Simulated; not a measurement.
# The molybdenum atom (septet): density functionals in def2-TZVPP, part 2 of 2


## Step 11: r2SCAN0 (unrestricted)

The input, in.yaml:

```yaml
crystal:
  periodic: [false, false, false]
  atoms:
    - {symbol: Mo, position_ang: [0.000000, 0.000000, 0.000000]}
basis:
  gaussian: {orbitals: def2-TZVPP}
magnetization: {spin_polarized: true, initial_magnetization: 6}
hamiltonian: {xc: {name: r2SCAN0}}
```

On the command line:

```
> dft run in.yaml --threads 1 --pin off --events-out ev --progress --plain --max-ram 2393MiB
```

The program printed, cut to the lines that bear on the results:

```text
Functional definition: r2SCAN0
  name "r2SCAN0"
  cite "Bursch, Neugebauer, Ehlert & Grimme, J. Chem. Phys. 156, 134105 (2022) doi:10.1063/5.0086040"
  cite "Furness, Kaplan, Ning, Perdew & Sun, J. Phys. Chem. Lett. 11, 8208 (2020) doi:10.1021/acs.jpclett.0c02405"
  cite "Furness, Kaplan, Ning, Perdew & Sun, J. Phys. Chem. Lett. 11, 9248 (2020) doi:10.1021/acs.jpclett.0c03077"
  parent r2scan
[...]
369 factors; their error is unknown
[...]
mean field -1853.56127201 eV, -68.1171203574 hartree, gradient 6.5e-6 eV, S^2 12.001240; 0 other end points of the search recorded, 0 dependent functions left out
reference -1853.56128558 eV, -68.1171208559 hartree; 10, 4 occupied and 46, 52 virtual orbitals, 369 factors
Total energy: -1853.56128558 eV, -68.1171208559 hartree
```

It took 0.96 s on 1 thread of Intel Xeon 6975P-C, shared host.

From the report: ⟨S²⟩ of the determinant 12.001 (pure septet: 12.00).

## Step 12: BHLYP (unrestricted)

in.yaml, as its differences from that of step 11:

```diff
@@ -7,2 +7,2 @@
 magnetization: {spin_polarized: true, initial_magnetization: 6}
-hamiltonian: {xc: {name: r2SCAN0}}
+hamiltonian: {xc: {name: BHLYP}}
```

Launched as before.

The program printed:

```text
Functional definition: BHLYP
  name "BHLYP"
  cite "Becke, J. Chem. Phys. 98, 1372 (1993) doi:10.1063/1.464304"
  cite "Becke, Phys. Rev. A 38, 3098 (1988) doi:10.1103/PhysRevA.38.3098"
  cite "Lee, Yang & Parr, Phys. Rev. B 37, 785 (1988) doi:10.1103/PhysRevB.37.785"
  parameter a = 0.5
  exchange = (1 - a)*b88_x + a*exact_x
  correlation = lyp_c
420 factors; their error is unknown
mean field evaluation 1: about -1849.2135 eV, gradient 1.6e1 eV
mean field evaluation 2: about -1849.7443 eV, gradient 1.2e1 eV
mean field evaluation 4: about -1850.3286 eV, gradient 3.9e-2 eV
mean field evaluation 8: about -1850.4981 eV, gradient 3.1e-3 eV
mean field -1850.49814662 eV, -68.0045525755 hartree, gradient 3.7e-6 eV, S^2 12.000339; 0 other end points of the search recorded, 0 dependent functions left out
reference -1850.49825796 eV, -68.0045566671 hartree; 10, 4 occupied and 46, 52 virtual orbitals, 420 factors
Total energy: -1850.49825796 eV, -68.0045566671 hartree
```

Wall time 0.51 s (1 thread of Intel Xeon 6975P-C, shared host).

From the report: ⟨S²⟩ of the determinant 12.000 (pure septet: 12.00).

## Step 13: CAM-B3LYP (unrestricted)

in.yaml, as its differences from that of step 12:

```diff
@@ -7,2 +7,2 @@
 magnetization: {spin_polarized: true, initial_magnetization: 6}
-hamiltonian: {xc: {name: BHLYP}}
+hamiltonian: {xc: {name: CAM-B3LYP}}
```

The command is unchanged.

The program printed, cut to the lines that bear on the results:

```text
Functional definition: CAM-B3LYP
  name "CAM-B3LYP"
  cite "Yanai, Tew & Handy, Chem. Phys. Lett. 393, 51 (2004) doi:10.1016/j.cplett.2004.06.011"
  cite "Iikura, Tsuneda, Yanai & Hirao, J. Chem. Phys. 115, 3540 (2001) doi:10.1063/1.1383587"
  cite "Becke, Phys. Rev. A 38, 3098 (1988) doi:10.1103/PhysRevA.38.3098"
  cite "Lee, Yang & Parr, Phys. Rev. B 37, 785 (1988) doi:10.1103/PhysRevB.37.785"
  cite "Vosko, Wilk & Nusair, Can. J. Phys. 58, 1200 (1980) doi:10.1139/p80-159"
[...]
  # Exact exchange under (alpha + beta erf(omega r))/r, Becke's under what is left of 1/r.
[...]
349 factors; their error is unknown
86 factors; integrals over basis functions are off by at most 1.8e-4 eV
[...]
mean field -1851.69915400 eV, -68.0486887829 hartree, gradient 4.3e-5 eV, S^2 12.000279; 0 other end points of the search recorded, 0 dependent functions left out
reference -1851.69923262 eV, -68.0486916720 hartree; 10, 4 occupied and 46, 52 virtual orbitals, 349 factors
Total energy: -1851.69923262 eV, -68.0486916720 hartree
```

Wall time 0.6 s (1 thread of Intel Xeon 6975P-C, shared host).

From the report: ⟨S²⟩ of the determinant 12.000 (pure septet: 12.00).

## Step 14: wB97X-V (unrestricted)

in.yaml, as its differences from that of step 13:

```diff
@@ -7,2 +7,2 @@
 magnetization: {spin_polarized: true, initial_magnetization: 6}
-hamiltonian: {xc: {name: CAM-B3LYP}}
+hamiltonian: {xc: {name: wB97X-V}}
```

The command is unchanged.

The program printed, cut to the lines that bear on the results:

```text
Functional definition: wB97X-V
  name "wB97X-V"
  cite "Mardirossian & Head-Gordon, Phys. Chem. Chem. Phys. 16, 9904 (2014) doi:10.1039/C3CP54374A"
  cite "Becke, J. Chem. Phys. 107, 8554 (1997) doi:10.1063/1.475007"
  cite "Vydrov & Van Voorhis, J. Chem. Phys. 133, 244103 (2010) doi:10.1063/1.3521275"
[...]
      + integral(e_c_pw_opposite_spin*poly(b97_u_opposite, cos0, cos1)) + vv10(b, c)
342 factors; their error is unknown
73 factors; integrals over basis functions are off by at most 1.3e-4 eV
[...]
mean field -1851.51987802 eV, -68.0421005119 hartree, gradient 1.4e-5 eV, S^2 12.000873; 0 other end points of the search recorded, 0 dependent functions left out
reference -1851.51988020 eV, -68.0421005922 hartree; 10, 4 occupied and 46, 52 virtual orbitals, 342 factors
Total energy: -1851.51988020 eV, -68.0421005922 hartree
```

Run time: 1.8 s. Hardware: 1 thread of Intel Xeon 6975P-C, shared host.

From the report: ⟨S²⟩ of the determinant 12.001 (pure septet: 12.00).

## Step 15: wB97M-V (unrestricted)

in.yaml, as its differences from that of step 14:

```diff
@@ -7,2 +7,3 @@
 magnetization: {spin_polarized: true, initial_magnetization: 6}
-hamiltonian: {xc: {name: wB97X-V}}
+hamiltonian: {xc: {name: wB97M-V}}
+output: {orbitals: {seedname: orbitals}}
```

The command is unchanged.

The program printed, cut to the lines that bear on the results:

```text
Functional definition: wB97M-V
  name "wB97M-V"
  cite "Mardirossian & Head-Gordon, J. Chem. Phys. 144, 214110 (2016) doi:10.1063/1.4952647"
  cite "Becke, J. Chem. Phys. 107, 8554 (1997) doi:10.1063/1.475007"
  cite "Vydrov & Van Voorhis, J. Chem. Phys. 133, 244103 (2010) doi:10.1063/1.3521275"
  # Of w^i u^j: cxij and so on, Table III.
[...]
  gx(w, u) = 1 - cx + cx01*u + cx10*w
  gss(w, u) = css00 + css04*u^4 + css10*w + css20*w^2 + css43*w^4*u^3
  gos(w, u) = cos00 + cos10*w + (cos20 + cos21*u)*w^2 + (cos60 + cos61*u)*w^6
[...]
      + integral(e_c_pw_mod_opposite_spin*gos(b97_w_opposite, b97_u_opposite)) + vv10(b, c)
326 factors; their error is unknown
73 factors; integrals over basis functions are off by at most 1.3e-4 eV
[...]
mean field -1850.74004221 eV, -68.0134420746 hartree, gradient 2.4e-5 eV, S^2 12.001230; 0 other end points of the search recorded, 0 dependent functions left out
reference -1850.74007249 eV, -68.0134431875 hartree; 10, 4 occupied and 46, 52 virtual orbitals, 326 factors
Total energy: -1850.74007249 eV, -68.0134431875 hartree
```

Run time: 1.7 s. Hardware: 1 thread of Intel Xeon 6975P-C, shared host.

From the report: ⟨S²⟩ of the determinant 12.001 (pure septet: 12.00).

## Step 16: HSE06 (unrestricted)

in.yaml, as its differences from that of step 15:

```diff
@@ -7,3 +7,2 @@
 magnetization: {spin_polarized: true, initial_magnetization: 6}
-hamiltonian: {xc: {name: wB97M-V}}
-output: {orbitals: {seedname: orbitals}}
+hamiltonian: {xc: {name: HSE06}}
```

Launched as before.

The program printed, cut to the lines that bear on the results:

```text
Functional definition: HSE06
  name "HSE06"
  cite "Heyd, Scuseria & Ernzerhof, J. Chem. Phys. 118, 8207 (2003) doi:10.1063/1.1564060"
  cite "Krukau, Vydrov, Izmaylov & Scuseria, J. Chem. Phys. 125, 224106 (2006) doi:10.1063/1.2404663"
  cite "Heyd & Scuseria, J. Chem. Phys. 120, 7274 (2004) doi:10.1063/1.1668634"
  cite "Ernzerhof & Perdew, J. Chem. Phys. 109, 3313 (1998) doi:10.1063/1.476928"
  cite "Perdew, Burke & Ernzerhof, Phys. Rev. Lett. 77, 3865 (1996) doi:10.1103/PhysRevLett.77.3865"
  parent pbe
[...]
  # The whole range is PBE's own exchange, as in plane waves. The composition of these papers is wPBEh.
[...]
369 factors; their error is unknown
35 factors; integrals over basis functions are off by at most 6.8e-5 eV
[...]
mean field -1853.19903195 eV, -68.1038082808 hartree, gradient 6.3e-6 eV, S^2 12.000699; 0 other end points of the search recorded, 0 dependent functions left out
reference -1853.19906591 eV, -68.1038095287 hartree; 10, 4 occupied and 46, 52 virtual orbitals, 369 factors
Total energy: -1853.19906591 eV, -68.1038095287 hartree
```

Run time: 0.63 s. Hardware: 1 thread of Intel Xeon 6975P-C, shared host.

From the report: ⟨S²⟩ of the determinant 12.001 (pure septet: 12.00).

## Step 17: B2PLYP (unrestricted)

in.yaml, as its differences from that of step 16:

```diff
@@ -7,2 +7,3 @@
 magnetization: {spin_polarized: true, initial_magnetization: 6}
-hamiltonian: {xc: {name: HSE06}}
+hamiltonian: {xc: {name: B2PLYP}}
+correlation: {electrons: outside_noble_gas}
```

The command is unchanged.

The program printed, cut to the lines that bear on the results:

```text
Functional definition: B2PLYP
  name "B2PLYP"
  cite "Grimme, J. Chem. Phys. 124, 034108 (2006) doi:10.1063/1.2148954"
  cite "Becke, Phys. Rev. A 38, 3098 (1988) doi:10.1103/PhysRevA.38.3098"
  cite "Lee, Yang & Parr, Phys. Rev. B 37, 785 (1988) doi:10.1103/PhysRevB.37.785"
[...]
376 factors; integrals over basis functions are off by at most 1.9e-4 eV
[...]
mean field -1847.60358734 eV, -67.8981794840 hartree, gradient 1.6e-6 eV, S^2 12.000634; 0 other end points of the search recorded, 0 dependent functions left out
4 core orbitals not correlated: weight in the atoms' cores, before any rotation towards them, 1.000 or more for the frozen orbitals, at most 0.000 for the correlated occupied ones
reference -1847.60369239 eV, -67.8981833445 hartree; 6, 0 occupied and 46, 52 virtual orbitals, 376 factors
second order -2.52293699 eV of doubles, -0.00000000 eV of singles
Total energy: -1848.28488538 eV, -67.9232167251 hartree
```

It took 0.78 s on 1 thread of Intel Xeon 6975P-C, shared host.

From the report: ⟨S²⟩ of the determinant 12.001 (pure septet: 12.00).

## Step 18: PBE-QIDH (unrestricted)

in.yaml, as its differences from that of step 17:

```diff
@@ -7,3 +7,3 @@
 magnetization: {spin_polarized: true, initial_magnetization: 6}
-hamiltonian: {xc: {name: B2PLYP}}
+hamiltonian: {xc: {name: PBE-QIDH}}
 correlation: {electrons: outside_noble_gas}
```

The command is unchanged.

The program printed, cut to the lines that bear on the results:

```text
Functional definition: PBE-QIDH
  name "PBE-QIDH"
  cite "Brémond, Sancho-García, Pérez-Jiménez & Adamo, J. Chem. Phys. 141, 031101 (2014) doi:10.1063/1.4890314"
  cite "Perdew, Burke & Ernzerhof, Phys. Rev. Lett. 77, 3865 (1996) doi:10.1103/PhysRevLett.77.3865"
[...]
376 factors; integrals over basis functions are off by at most 1.9e-4 eV
[...]
mean field -1847.94431102 eV, -67.9107008483 hartree, gradient 5.3e-6 eV, S^2 12.001683; 0 other end points of the search recorded, 0 dependent functions left out
4 core orbitals not correlated: weight in the atoms' cores, before any rotation towards them, 1.000 or more for the frozen orbitals, at most 0.000 for the correlated occupied ones
reference -1847.94432104 eV, -67.9107012164 hartree; 6, 0 occupied and 46, 52 virtual orbitals, 376 factors
second order -2.35548115 eV of doubles, -0.00000000 eV of singles
Total energy: -1848.72948142 eV, -67.9395553283 hartree
```

Wall time 0.66 s (1 thread of Intel Xeon 6975P-C, shared host).

From the report: ⟨S²⟩ of the determinant 12.002 (pure septet: 12.00).

## Step 19: RPA-PBE

The input, in.yaml:

```yaml
crystal:
  periodic: [false, false, false]
  atoms:
    - {symbol: Mo, position_ang: [0.000000, 0.000000, 0.000000]}
basis:
  gaussian: {orbitals: def2-TZVPP}
magnetization: {spin_polarized: true, initial_magnetization: 6}
hamiltonian: {xc: {name: PBE}}
correlation: {method: rpa, electrons: outside_noble_gas}
```

The command is unchanged.

The program printed, cut to the lines that bear on the results:

```text
Functional definition: PBE
  name "PBE"
  cite "Perdew, Burke & Ernzerhof, Phys. Rev. Lett. 77, 3865 (1996) doi:10.1103/PhysRevLett.77.3865"
  parent pbe
[...]
376 factors; integrals over basis functions are off by at most 1.9e-4 eV
[...]
mean field -1853.75097314 eV, -68.1240917452 hartree, gradient 1.0e-7 eV, S^2 12.000376; 0 other end points of the search recorded, 0 dependent functions left out
4 core orbitals not correlated: weight in the atoms' cores, before any rotation towards them, 1.000 or more for the frozen orbitals, at most 0.000 for the correlated occupied ones
reference -1838.37517895 eV, -67.5590417310 hartree; 6, 0 occupied and 46, 52 virtual orbitals, 376 factors
Total energy: -1843.14865203 eV, -67.7344636309 hartree
```

Wall time 0.87 s (1 thread of Intel Xeon 6975P-C, shared host).

From the report: ⟨S²⟩ of the determinant 12.000 (pure septet: 12.00).

## Step 20: Side by side

| functional | energy (eV) | ⟨S²⟩ | time |
| --- | --- | --- | --- |
| SPW92 | -1848.8309 | 12.000 | 0.24 s |
| PBE | -1853.7510 | 12.000 | 0.48 s |
| BLYP | -1852.1877 | 12.000 | 0.63 s |
| revPBE | -1854.8396 | 12.000 | 0.51 s |
| r2SCAN | -1854.5421 | 12.001 | 0.96 s |
| B97M-V | -1853.6775 | 12.000 | 1.5 s |
| PBE0 | -1853.2133 | 12.001 | 0.6 s |
| B3LYP | -1853.7290 | 12.000 | 0.63 s |
| r2SCANh | -1854.1463 | 12.001 | 1 s |
| r2SCAN0 | -1853.5613 | 12.001 | 0.96 s |
| BHLYP | -1850.4983 | 12.000 | 0.51 s |
| CAM-B3LYP | -1851.6992 | 12.000 | 0.6 s |
| wB97X-V | -1851.5199 | 12.001 | 1.8 s |
| wB97M-V | -1850.7401 | 12.001 | 1.7 s |
| HSE06 | -1853.1991 | 12.001 | 0.63 s |
| B2PLYP | -1848.2849 | 12.001 | 0.78 s |
| PBE-QIDH | -1848.7295 | 12.002 | 0.66 s |
| RPA-PBE | -1843.1487 | 12.000 | 0.87 s |

Orbital levels of the runs that wrote orbitals: PBE HOMO -4.39, LUMO -1.64 eV; PBE0 HOMO -5.18, LUMO -0.92 eV; wB97M-V HOMO -6.86, LUMO 0.42 eV.

## Step 21: Results

What follows sums up all 2 parts.

| quantity | value |
| --- | --- |
| spread of total energies | 11.7 eV |
| quickest, slowest | SPW92 0.24 s, wB97X-V 1.8 s |

What this shows: Total energies of different functionals can't be ranked; only differences within one functional count. These atomic energies are the zero for atomisation energies at the same level.
